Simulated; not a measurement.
# CdPbS2 (P4/mmm): a series of runs

Runs on CdPbS2. Level: PBEsol. Tasks: band structure, phonons.

All numbers are computed with an electronic-structure code; they aren't measurements. Logs are shortened: lines on timing, memory, paths and dates and some standing lists are left out, and cuts for length are marked.

## Step 1: The structure

The structure is tetragonal, space group P4/mmm (No. 123). Conventional cell: a = 4.092 Å, b = 4.092 Å, c = 5.794 Å, α = 90.00°, β = 90.00°, γ = 90.00°. Pb (site symmetry 4/mmm) is surrounded by 6 S at 2.89 to 2.90 Å. Cd (site symmetry 4/mmm) is surrounded by 6 S at 2.89 to 2.90 Å. S (site symmetry 4/mmm) has 4 Cd at 2.89 Å and 2 Pb at 2.90 Å as nearest neighbours. Around S (site symmetry 4/mmm) lie 4 Pb at 2.89 Å and 2 Cd at 2.90 Å.

The cell comes from a database or a generator and needn't be the stable form of this composition.

## Step 2: Band structure, PBEsol, spin-orbit coupling, no magnetisation

input.yaml reads:

```yaml
crystal:
  lattice:
    - [4.091581, 0.0, 0.0]
    - [0.0, 4.091581, 0.0]
    - [0.0, 0.0, 5.794427]
  atoms:
    - { symbol: Pb, position: [0.5, 0.5, 0.5] }
    - { symbol: Cd, position: [0.0, 0.0, 0.0] }
    - { symbol: S, position: [0.5, 0.5, 0.0] }
    - { symbol: S, position: [0.0, 0.0, 0.5] }
hamiltonian:
  xc: pbesol
  pseudopotentials: { kind: paw_fr }
magnetization:
  noncollinear: true
  spin_orbit: true
kpoints:
  mp_grid: { grid: [7, 7, 5] }
  band_path:
    path:
      - [[0.0, 0.0, 0.0], [0.0, 0.5, 0.0], [0.5, 0.5, 0.0], [0.0, 0.0, 0.0], [0.0, 0.0, 0.5], [0.0, 0.5, 0.5], [0.5, 0.5, 0.5], [0.0, 0.0, 0.5]]
      - [[0.0, 0.5, 0.0], [0.0, 0.5, 0.5]]
      - [[0.5, 0.5, 0.0], [0.5, 0.5, 0.5]]
    npoints: 14
scf:
  occupations: { method: fermi_dirac, width: 0.05 }
  n_extra_bands: 10
output:
  forces: true
  stress: true
  eigenvalues: true
  fatbands: false
  write_density: true
  write_potential: true
  elf: true
  volumetric_format: npy
```

Potentials or basis: built-in PAW.

Launch:

```bash
dft run input.yaml --threads 2 --pin off --max-ram 5632MiB --backend cpu --events-out ev --progress --plain --runs-dir out
```

The program printed:

```text
Warning: RAYON_NUM_THREADS=2 ignored (pool sized by the plan → 2); use --threads N
scf.n_extra_bands = 10 over 46 filled bands (N_el = 46.0): the run solves 56 bands
Engine: dft, x86_64-unknown-linux-gnu
Pseudopotentials: kind: paw_fr
Pseudopotential: Pb, paw_fr, valence charge 14, recommended cutoff 420 eV (normal), Pb.paw#standard-fr
Pseudopotential: Cd, paw_fr, valence charge 20, recommended cutoff 420 eV (normal), Cd.paw#standard-fr
Pseudopotential: S, paw_fr, valence charge 6, recommended cutoff 420 eV (normal), S.paw#standard-fr
Functional definition: PBEsol
  exchange = pbesol_x
  correlation = pbesol_c
non-collinear run that drives no moment, with spin-orbit: no starting moment large enough to seed its density (crystal.atoms[].spin), no starting occupations that ask for one, no magnetisation constraint and no magnetic field, so the semilocal B_xc is pinned to zero
Crystal: 4 atoms, lattice volume = 97.005 Å³
Basis set: ecut = 420 eV, 1891 PW (Γ), exchange–correlation on 60×60×80 points (8 copies of the dense FFT grid, shifted against one another)
Bands: 56, of which v1, the nominal top of the filled ones, is band 46 counted from 1 (45 counted from 0)
Symmetry: 16 space group operations + 16 with time reversal
Magnetic group: BNS 123.340 (UNI 1000), of the structure as read, at distance tolerance 4.6e-5 Å
k-points: 30 of 245
Projection manifold: j_resolved (fully-relativistic pseudo-atomic orbitals)
Non-local potential: Pb, projectors of the file, l = 0: 2, l = 1: 4, l = 2: 4, l = 3: 4
Non-local potential: Cd, projectors of the file, l = 0: 3, l = 1: 4, l = 2: 4, l = 3: 2
Non-local potential: S, projectors of the file, l = 0: 2, l = 1: 4, l = 2: 4
PAW form: soft (Blöchl's): semilocal exchange-correlation on the pseudo side does not see the compensation charge
PAW frozen core: Pb, regenerated for the run's functional, and the local potential with it (the file was generated under x = pbe(κ = 0.804, μ = 0.2195149727645171), c = pbe(β = 0.06672455060314922))
PAW frozen core: Cd, regenerated for the run's functional, and the local potential with it (the file was generated under x = pbe(κ = 0.804, μ = 0.2195149727645171), c = pbe(β = 0.06672455060314922))
PAW frozen core: S, regenerated for the run's functional, and the local potential with it (the file was generated under x = pbe(κ = 0.804, μ = 0.2195149727645171), c = pbe(β = 0.06672455060314922))
PAW one-centre angular grid: Pb, 590 points (default); XC on 96 Gauss nodes
PAW one-centre angular grid: Cd, 590 points (default); XC on 64 Gauss nodes
PAW one-centre angular grid: S, 110 points (default); XC on 64 Gauss nodes
Initial density: superposition of atomic densities (chi_scale 0.1, normalization cell, long waves kept (reshape's long-wave potential 0.04 eV rms))
Initial wavefunctions: pseudopotential atomic-orbital guess
Functional: x = pbesol(κ = 0.804, μ = 0.12345679012345678), c = pbesol(β = 0.046)
SCF iter   1: F=—  HF=-21751.782658 eV  |F-HF|=—  |Δ(HF+E_count)|=         —  Δρ=4.23e-2  dr2=2.87e0  dr2_m=0.00e0 (ungated)  ethr=3.10e-3  |M|=0.00e0 ∫|m|=0.00e0 μB  |m|>n=0.0e0 m-floor=0.0e0 τ_xc=0.0e0  β_m=0.30  ⟨swp⟩=8.3  Hψ=4221  notcnv=0  defer=12
preconditioner: auto → Kerker (q_TF=auto, 2.409 Å⁻¹)  [metal: Δε(μ)=0.046 eV  Ē_g=12.645 eV  σ=0.050 eV  W_gap=0.22  n_scr=20 (ndim 8)  ℏωp=23.2 eV  f_vac=0.000  D(μ)=1.38/eV (n_scr^D=6)]
spin=Noncollinear: Kerker preconditioning applied to the charge; magnetization (m_x, m_y, m_z) channels mix plain (no charge-response kernel on spin).
SCF iter   2: F=—  HF=-21751.323638 eV  |F-HF|=—  |Δ(HF+E_count)|=   4.59e-1  Δρ=2.70e-2  dr2=1.49e0  dr2_m=0.00e0 (ungated)  ethr=3.10e-3  |M|=0.00e0 ∫|m|=0.00e0 μB  |m|>n=0.0e0 m-floor=0.0e0 τ_xc=0.0e0  β_m=0.58  ⟨swp⟩=2.0  Hψ=1062  notcnv=0  defer=94
SCF iter   3: F=—  HF=-21750.917694 eV  |F-HF|=—  |Δ(HF+E_count)|=   4.06e-1  Δρ=7.87e-3  dr2=1.99e-1  dr2_m=0.00e0 (ungated)  ethr=3.10e-3  |M|=0.00e0 ∫|m|=0.00e0 μB  |m|>n=0.0e0 m-floor=0.0e0 τ_xc=0.0e0  β_m=0.79  ⟨swp⟩=3.1  Hψ=1345  notcnv=0  defer=94
SCF iter   4: F=—  HF=-21750.863959 eV  |F-HF|=—  |Δ(HF+E_count)|=   5.37e-2  Δρ=2.83e-3  dr2=1.36e-2  dr2_m=0.00e0 (ungated)  ethr=4.34e-4  |M|=0.00e0 ∫|m|=0.00e0 μB  |m|>n=0.0e0 m-floor=0.0e0 τ_xc=0.0e0  β_m=0.82  ⟨swp⟩=3.4  Hψ=1468  notcnv=0  defer=106
SCF iter   5: F=—  HF=-21750.861190 eV  |F-HF|=—  |Δ(HF+E_count)|=   2.77e-3  Δρ=9.91e-4  dr2=3.72e-3  dr2_m=0.00e0 (ungated)  ethr=2.96e-5  |M|=0.00e0 ∫|m|=0.00e0 μB  |m|>n=0.0e0 m-floor=0.0e0 τ_xc=0.0e0  β_m=0.89  ⟨swp⟩=2.1  Hψ=1386  notcnv=0  defer=106
SCF iter   6: F=—  HF=-21750.860516 eV  |F-HF|=—  |Δ(HF+E_count)|=   6.74e-4  Δρ=4.25e-4  dr2=5.73e-4  dr2_m=0.00e0 (ungated)  ethr=8.08e-6  |M|=0.00e0 ∫|m|=0.00e0 μB  |m|>n=0.0e0 m-floor=0.0e0 τ_xc=0.0e0  β_m=0.95  ⟨swp⟩=2.3  Hψ=990  notcnv=0  defer=106
SCF iter   7: F=—  HF=-21750.860421 eV  |F-HF|=—  |Δ(HF+E_count)|=   9.52e-5  Δρ=9.67e-5  dr2=9.83e-6  dr2_m=0.00e0 (ungated)  ethr=1.25e-6  |M|=0.00e0 ∫|m|=0.00e0 μB  |m|>n=0.0e0 m-floor=0.0e0 τ_xc=0.0e0  β_m=0.97  ⟨swp⟩=2.0  Hψ=988  notcnv=0  defer=106
SCF iter   8: F=—  HF=-21750.860422 eV  |F-HF|=—  |Δ(HF+E_count)|=   7.77e-7  Δρ=2.03e-5  dr2=5.23e-7  dr2_m=0.00e0 (ungated)  ethr=2.14e-8  |M|=0.00e0 ∫|m|=0.00e0 μB  |m|>n=0.0e0 m-floor=0.0e0 τ_xc=0.0e0  β_m=0.99  ⟨swp⟩=2.0  Hψ=1244  notcnv=0  defer=106
SCF iter   9: F=-21750.860422 eV  HF=-21750.860422 eV  |F-HF|=4.46e-9  |Δ(HF+E_count)|=   3.50e-7  Δρ=5.73e-6  dr2=4.16e-8  dr2_m=0.00e0 (ungated)  ethr=2.17e-10  |M|=0.00e0 ∫|m|=0.00e0 μB  |m|>n=0.0e0 m-floor=0.0e0 τ_xc=0.0e0  ⟨swp⟩=17.1  Hψ=6774  notcnv=0
SCF 1 converged in 9 iterations: F = -21750.860422 eV  dr2 = 4.16e-8
NSCF: frozen V_eff on 129 k-points
SCF converged after 9 iterations
Magnetization: |M| = 0.0000 μB,  M = (+0.0000, +0.0000, +0.0000) μB
Absolute magnetization: 0.0000 μB (∫|m|)
  site 0: m = (+0.0000, +0.0000, +0.0000) μB, |m| = 0.0000 μB  (R = 1.19 Å)
  site 1: m = (+0.0000, +0.0000, +0.0000) μB, |m| = 0.0000 μB  (R = 1.19 Å)
  site 2: m = (+0.0000, +0.0000, +0.0000) μB, |m| = 0.0000 μB  (R = 1.19 Å)
  site 3: m = (+0.0000, +0.0000, +0.0000) μB, |m| = 0.0000 μB  (R = 1.19 Å)
Free energy (F): -21750.860422 eV
Harris-Foulkes:  -21750.860422 eV  (|F-HF|=4.46e-9)
Internal energy: -21750.855293 eV  (E = F + TS)
E sigma→0 (E₀):  -21750.857858 eV
Entropy (-TS):   -0.005129 eV (-1.282 meV/atom)
Fermi energy:    8.482843 eV
--- Per-component energies (eV) ---
  E_band       = -536.282878
  E_kinetic    = 1002.545172
  E_local      = -5080.385781  (includes V_loc(G=0)·N_el)
  E_nonlocal   = 446.062448
  E_hartree    = 2252.610160
  E_xc         = -584.951438
  E_vxc        = -526.096388  (∫ρ·V_xc dr)
  E_paw        = -15477.488842  (= ΣΔE_a)
  E_vpaw       = -883.637152  (= ΣTr[D̂ρ^β])
  E_aug_tail   = 0.000058  (compensation charges beyond the density's cutoff)
  E_ewald      = -4309.790085
  E_core_change = 0.543015  (= ΣΔE_core)
  E_smearing   = -0.005129  (= −TS)
  E_closure    = -0.000000  (closes the sum)
  Σ components = -21750.860422   (vs F -21750.860422, Δ=0.00e0)
--- Forces (eV/Å), atoms counted from 1 ---
  atom   1  Pb     0.00000000     0.00000000     0.00000000
  atom   2  Cd     0.00000000     0.00000000     0.00000000
  atom   3  S     -0.00000000    -0.00000000     0.00000000
  atom   4  S      0.00000000     0.00000000     0.00000000
  max |Σ_I F_I| component: 1.03e-28 eV/Å
--- Stress (GPa, compression-positive) ---
       -3.852895       0.000000       0.000000
        0.000000      -3.852895       0.000000
        0.000000       0.000000      -4.196645
  P = ⅓ Tr σ = -3.9675 GPa (-39.675 kbar)
--- Band table (eV; the first three rows and the last of 30) ---
  k-point 0: bands = ["-93.7611", "-93.7611", "-58.9297", "-58.9297", "-53.0848", "-53.0848", "-53.0824", "-53.0824", "-9.2891", "-9.2891", "-9.2764", "-9.2764", "-6.8062", "-6.8062", "-6.7241", "-6.7241", "-6.6762", "-6.6762", "-4.8713", "-4.8713", "-3.4368", "-3.4368", "-0.2317", "-0.2317", "-0.0909", "-0.0909", "0.4414", "0.4414", "0.5213", "0.5213", "0.6647", "0.6647", "2.5043", "2.5043", "3.5671", "3.5671", "5.2278", "5.2278", "5.5072", "5.5072", "6.6485", "6.6485", "6.8166", "6.8166", "6.8351", "6.8351", "7.5475", "7.5475", "12.9404", "12.9404", "13.2185", "13.2185", "15.1852", "15.1852", "15.4148", "15.4148"]
  k-point 1: bands = ["-93.7611", "-93.7611", "-58.9297", "-58.9297", "-53.0848", "-53.0848", "-53.0824", "-53.0824", "-9.2866", "-9.2866", "-9.2765", "-9.2765", "-6.7963", "-6.7963", "-6.7241", "-6.7241", "-6.6765", "-6.6765", "-4.7650", "-4.7650", "-3.5811", "-3.5811", "-0.2323", "-0.2323", "-0.1357", "-0.1357", "0.4411", "0.4411", "0.5171", "0.5171", "0.5580", "0.5580", "2.1159", "2.1159", "4.2936", "4.2936", "5.3246", "5.3246", "5.6132", "5.6132", "6.3965", "6.3965", "6.6335", "6.6335", "6.7320", "6.7320", "8.5367", "8.5367", "12.6014", "12.6014", "13.0686", "13.0686", "14.3214", "14.3214", "14.9465", "14.9465"]
  k-point 2: bands = ["-93.7611", "-93.7611", "-58.9297", "-58.9297", "-53.0848", "-53.0848", "-53.0824", "-53.0824", "-9.2825", "-9.2825", "-9.2765", "-9.2765", "-6.7803", "-6.7803", "-6.7240", "-6.7240", "-6.6770", "-6.6770", "-4.4868", "-4.4868", "-3.9266", "-3.9266", "-0.2334", "-0.2334", "-0.2126", "-0.2126", "0.4407", "0.4407", "0.4446", "0.4446", "0.5105", "0.5105", "1.7902", "1.7902", "4.8113", "4.8113", "5.5228", "5.5228", "5.8530", "5.8530", "6.3907", "6.3907", "6.4955", "6.4955", "7.1070", "7.1070", "9.5653", "9.5653", "11.3316", "11.3316", "13.4051", "13.4051", "13.5889", "13.5889", "13.7407", "13.7407"]
  k-point 29: bands = ["-93.7611", "-93.7611", "-58.9298", "-58.9298", "-53.0849", "-53.0849", "-53.0827", "-53.0827", "-9.2955", "-9.2955", "-9.2665", "-9.2665", "-6.8359", "-6.8359", "-6.7089", "-6.7089", "-6.6700", "-6.6700", "-3.6816", "-3.6816", "-3.2111", "-3.2111", "-0.2580", "-0.2580", "-0.0596", "-0.0596", "0.3904", "0.3904", "0.4830", "0.4830", "0.7218", "0.7218", "0.8784", "0.8784", "3.9573", "3.9573", "4.2829", "4.2829", "4.6133", "4.6133", "5.0441", "5.0441", "5.7678", "5.7678", "7.5254", "7.5254", "9.9478", "9.9478", "11.2203", "11.2203", "13.1791", "13.1791", "13.6519", "13.6519", "14.1412", "14.1412"]
```

Run time: 30 s. Hardware: 2 threads of Intel Xeon 6975P-C (Granite Rapids), shared host; peak memory 1.1 GiB.

Results:

* Free energy: -21750.8604 eV
* Pressure: -4.0 GPa
* Band gap on the k mesh: none (metal or under the smearing width)

Stress tensor (GPa, compression positive):
```
-3.85  0.00  0.00
 0.00 -3.85  0.00
 0.00  0.00 -4.20
```

Levels at the corners of the path, in eV from the Fermi level:
```csv
point,band 43,band 44,band 45,band 46,band 47,band 48,band 49,band 50
Γ,-1.67,-1.67,-1.65,-1.65,-0.94,-0.94,4.46,4.46
X,-1.24,-1.24,-0.11,-0.11,1.16,1.16,2.87,2.87
M,-2.91,-2.91,-2.69,-2.69,-0.94,-0.94,4.49,4.49
Γ,-1.67,-1.67,-1.65,-1.65,-0.94,-0.94,4.46,4.46
Z,-2.05,-2.05,-1.05,-1.05,1.02,1.02,2.82,2.82
R,-1.08,-1.08,0.35,0.35,0.75,0.75,1.47,1.47
A,-3.47,-3.47,-0.57,-0.57,1.74,1.74,2.44,2.44
Z,-2.05,-2.05,-1.05,-1.05,1.02,1.02,2.82,2.82
X,-1.24,-1.24,-0.11,-0.11,1.16,1.16,2.87,2.87
R,-1.08,-1.08,0.35,0.35,0.75,0.75,1.47,1.47
M,-2.91,-2.91,-2.69,-2.69,-0.94,-0.94,4.49,4.49
A,-3.47,-3.47,-0.57,-0.57,1.74,1.74,2.44,2.44
```

Caveat: the PAW data sets come from PBE, with cores solved anew for the run's functional, which leaves a small shift of forces and pressure.

(Continued in part 2 of 2.)
